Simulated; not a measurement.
# TiCl₂ (singlet): from a generated start to a stationary point

Aim: relax a generated start of TiCl₂ (singlet) and see which bonds hold.

Program: an electronic-structure code, Gaussian basis. Level of theory: RKS PBE0/def2-TZVP. These are calculated values, not measurements.

## (1) Where the work starts

3 atoms, charge 0, spin multiplicity 1.

Atoms are counted from 1 here; the program's logs count them from 0.

Bond lengths: Ti1–Cl2 2.082 Å, Ti1–Cl3 2.081 Å. Angles: Cl2–Ti1–Cl3 168.6°.

The start was built by rule and, where that kept it together, relaxed with GFN2-xTB. Sticks and bond lists go by distance. 

## (2) The run

in.yaml

```yaml
crystal:
  periodic: [false, false, false]
  atoms:
    - {symbol: Ti, position_ang: [0.003527, 0.000173, -0.137845]}
    - {symbol: Cl, position_ang: [-0.013809, 2.071086, 0.071347]}
    - {symbol: Cl, position_ang: [0.010283, -2.071259, 0.066497]}
basis:
  gaussian: {orbitals: def2-TZVP}
hamiltonian: {xc: pbe0}
relax: {f_tol: 0.004, max_steps: 80}
```

Started as:

```sh
$ dft run in.yaml --threads 1 --pin off --events-out ev --progress --plain --max-ram 2176MiB
```

Standard output:

```text
Functional definition: PBE0
  name "PBE0"
  cite "Adamo & Barone, J. Chem. Phys. 110, 6158 (1999) doi:10.1063/1.478522"
  cite "Perdew, Burke & Ernzerhof, Phys. Rev. Lett. 77, 3865 (1996) doi:10.1103/PhysRevLett.77.3865"
  parent pbe
  parameter a = 0.25
  parameter kappa = 0.804
  parameter beta = 0.06672455060314922
  exchange = (1 - a)*pbe_x(kappa = kappa, mu = beta*pi^2/3) + a*exact_x
  correlation = pbe_c(beta = beta)
1002 factors; their error is unknown
mean field evaluation 1: about -48147.2764 eV, gradient 2.0e1 eV
mean field evaluation 2: about -48147.4087 eV, gradient 2.0e1 eV
mean field evaluation 4: about -48148.2144 eV, gradient 1.1e0 eV
mean field evaluation 8: about -48148.2186 eV, gradient 1.1e-1 eV
mean field evaluation 16: about -48148.2742 eV, gradient 5.9e-2 eV
mean field evaluation 32: about -48148.4630 eV, gradient 5.5e-1 eV
mean field evaluation 64: about -48148.4369 eV, gradient 3.6e-1 eV
mean field -48148.47369552 eV, -1769.4237721026 hartree, gradient 9.9e-7 eV, S^2 0.000000; 5 other end points of the search recorded, 0 dependent functions left out
the calculation of the forces begins
reference -48148.47372903 eV, -1769.4237733343 hartree; 28, 28 occupied and 91, 91 virtual orbitals, 1002 factors
relax step   1: F+E_penalty+E_count = -48148.47369552 eV  Δ(F+E_penalty+E_count) = +0.000e0 eV  max|allowed force component| = 2.486e0 eV/Å  Δτ_max = 0.0000 Å  (405 SCF iters, accepted)
these checks for a lower state are left out or cut short: starts, cluster_reference, orbital_swaps, neighbouring_geometries, increment
1002 factors; their error is unknown
mean field evaluation 96: about -48148.9860 eV, gradient 2.1e-5 eV
mean field evaluation 128: about -48148.9860 eV, gradient 1.7e-10 eV
mean field -48148.98601867 eV, -1769.4425996313 hartree, gradient 1.7e-10 eV, S^2 0.000000; 2 other end points of the search recorded, 0 dependent functions left out
the calculation of the forces begins
reference -48148.98604834 eV, -1769.4426007215 hartree; 28, 28 occupied and 91, 91 virtual orbitals, 1002 factors
relax step   2: F+E_penalty+E_count = -48148.98601867 eV  Δ(F+E_penalty+E_count) = -5.123e-1 eV  max|allowed force component| = 7.429e-1 eV/Å  Δτ_max = 0.1239 Å  (318 SCF iters, accepted)
these checks for a lower state are left out or cut short: starts, cluster_reference, orbital_swaps, neighbouring_geometries, increment
1002 factors; their error is unknown
mean field evaluation 160: about -48149.0204 eV, gradient 5.8e-6 eV
mean field -48149.02038382 eV, -1769.4438625270 hartree, gradient 1.3e-10 eV, S^2 0.000000; 0 other end points of the search recorded, 0 dependent functions left out
the calculation of the forces begins
reference -48149.02041364 eV, -1769.4438636231 hartree; 28, 28 occupied and 91, 91 virtual orbitals, 1002 factors
relax step   3: F+E_penalty+E_count = -48149.02038382 eV  Δ(F+E_penalty+E_count) = -3.437e-2 eV  max|allowed force component| = 5.437e-2 eV/Å  Δτ_max = 0.0446 Å  (212 SCF iters, accepted)
these checks for a lower state are left out or cut short: starts, cluster_reference, orbital_swaps, neighbouring_geometries, increment
1002 factors; their error is unknown
mean field evaluation 192: about -48149.0220 eV, gradient 4.8e-9 eV
mean field -48149.02199464 eV, -1769.4439217236 hartree, gradient 2.1e-10 eV, S^2 0.000000; 0 other end points of the search recorded, 0 dependent functions left out
the calculation of the forces begins
reference -48149.02202447 eV, -1769.4439228199 hartree; 28, 28 occupied and 91, 91 virtual orbitals, 1002 factors
relax step   4: F+E_penalty+E_count = -48149.02199464 eV  Δ(F+E_penalty+E_count) = -1.611e-3 eV  max|allowed force component| = 5.354e-2 eV/Å  Δτ_max = 0.0172 Å  (201 SCF iters, accepted)
these checks for a lower state are left out or cut short: starts, cluster_reference, orbital_swaps, neighbouring_geometries, increment
1002 factors; their error is unknown
mean field -48149.02840952 eV, -1769.4441574664 hartree, gradient 2.4e-6 eV, S^2 0.000000; 0 other end points of the search recorded, 0 dependent functions left out
the calculation of the forces begins
reference -48149.02843916 eV, -1769.4441585555 hartree; 28, 28 occupied and 91, 91 virtual orbitals, 1002 factors
relax step   5: F+E_penalty+E_count = -48149.02840952 eV  Δ(F+E_penalty+E_count) = -6.415e-3 eV  max|allowed force component| = 1.254e-2 eV/Å  Δτ_max = 0.1324 Å  (80 SCF iters, accepted)
these checks for a lower state are left out or cut short: starts, cluster_reference, orbital_swaps, neighbouring_geometries, increment
1002 factors; their error is unknown
mean field evaluation 224: about -48149.0288 eV, gradient 8.6e-6 eV
mean field -48149.02879883 eV, -1769.4441717732 hartree, gradient 2.5e-9 eV, S^2 0.000000; 0 other end points of the search recorded, 0 dependent functions left out
the calculation of the forces begins
reference -48149.02882845 eV, -1769.4441728617 hartree; 28, 28 occupied and 91, 91 virtual orbitals, 1002 factors
relax step   6: F+E_penalty+E_count = -48149.02879883 eV  Δ(F+E_penalty+E_count) = -3.893e-4 eV  max|allowed force component| = 4.087e-3 eV/Å  Δτ_max = 0.0304 Å  (105 SCF iters, accepted)
these checks for a lower state are left out or cut short: starts, cluster_reference, orbital_swaps, neighbouring_geometries, increment
1002 factors; their error is unknown
mean field -48149.02884213 eV, -1769.4441733645 hartree, gradient 7.8e-10 eV, S^2 0.000000; 0 other end points of the search recorded, 0 dependent functions left out
the calculation of the forces begins
reference -48149.02887175 eV, -1769.4441744530 hartree; 28, 28 occupied and 91, 91 virtual orbitals, 1002 factors
relax step   7: F+E_penalty+E_count = -48149.02884213 eV  Δ(F+E_penalty+E_count) = -4.330e-5 eV  max|allowed force component| = 2.882e-3 eV/Å  Δτ_max = 0.0145 Å  (127 SCF iters, accepted)
1002 factors; their error is unknown
mean field evaluation 256: about -48146.5742 eV, gradient 2.8e1 eV
mean field evaluation 288: about -48149.0286 eV, gradient 3.6e-1 eV
mean field evaluation 320: about -48149.0149 eV, gradient 1.1e0 eV
mean field -48149.02884213 eV, -1769.4441733645 hartree, gradient 7.8e-10 eV, S^2 0.000000; 9 other end points of the search recorded, 0 dependent functions left out
the calculation of the forces begins
reference -48149.02887175 eV, -1769.4441744530 hartree; 28, 28 occupied and 91, 91 virtual orbitals, 1002 factors
Total energy: -48149.02887175 eV, -1769.4441744530 hartree
Atom 0 at    -0.000005    -0.000000     0.000198 Å, force     0.000001     0.000000    -0.000058 eV/Å
Atom 1 at    -0.013147     2.260915     0.002547 Å, force     0.000016    -0.002882     0.000026 eV/Å
Atom 2 at     0.013152    -2.260915    -0.002746 Å, force    -0.000018     0.002882     0.000032 eV/Å
Dipole moment:    -0.000006    -0.000000     0.000249 e Å
```

It took 2 min on 1 thread of Intel Xeon 6975P-C, shared host; peak memory 0.34 GiB.

The steps of the relaxation:

```tsv
step	energy from step 1 (eV)	largest force component (eV/Å)
1	0.0000	2.4859
2	-0.5123	0.7429
3	-0.5467	0.0544
4	-0.5483	0.0535
5	-0.5547	0.0125
6	-0.5551	0.0041
7	-0.5551	0.0029
```

Bonds that changed most:

```tsv
bond	before (Å)	after (Å)	change (Å)
Ti1–Cl3	2.081	2.261	+0.179
Ti1–Cl2	2.082	2.261	+0.179
```

Mulliken charges at the end point, from the report:

```tsv
atom	value (e)
Ti1	0.89
Cl2	-0.45
Cl3	-0.45
```

At the end: Bond lengths: Ti1–Cl2 2.261 Å, Ti1–Cl3 2.261 Å. Angles: Cl2–Ti1–Cl3 180.0°.

## (3) Results

| quantity | value |
| --- | --- |
| steps | 7 |
| energy gained | 0.555 eV |
| shift from the start (rms) | 0.183 Å |
| total energy | -48149.0289 eV |
| dipole moment | 0.00 D |

**Reading.** The bonds of the start are those of the end. Ti1–Cl3 went from 2.081 to 2.261 Å. No vibrations were run, so this is a stationary point, not a proven minimum, and this spin need not be the ground state's.
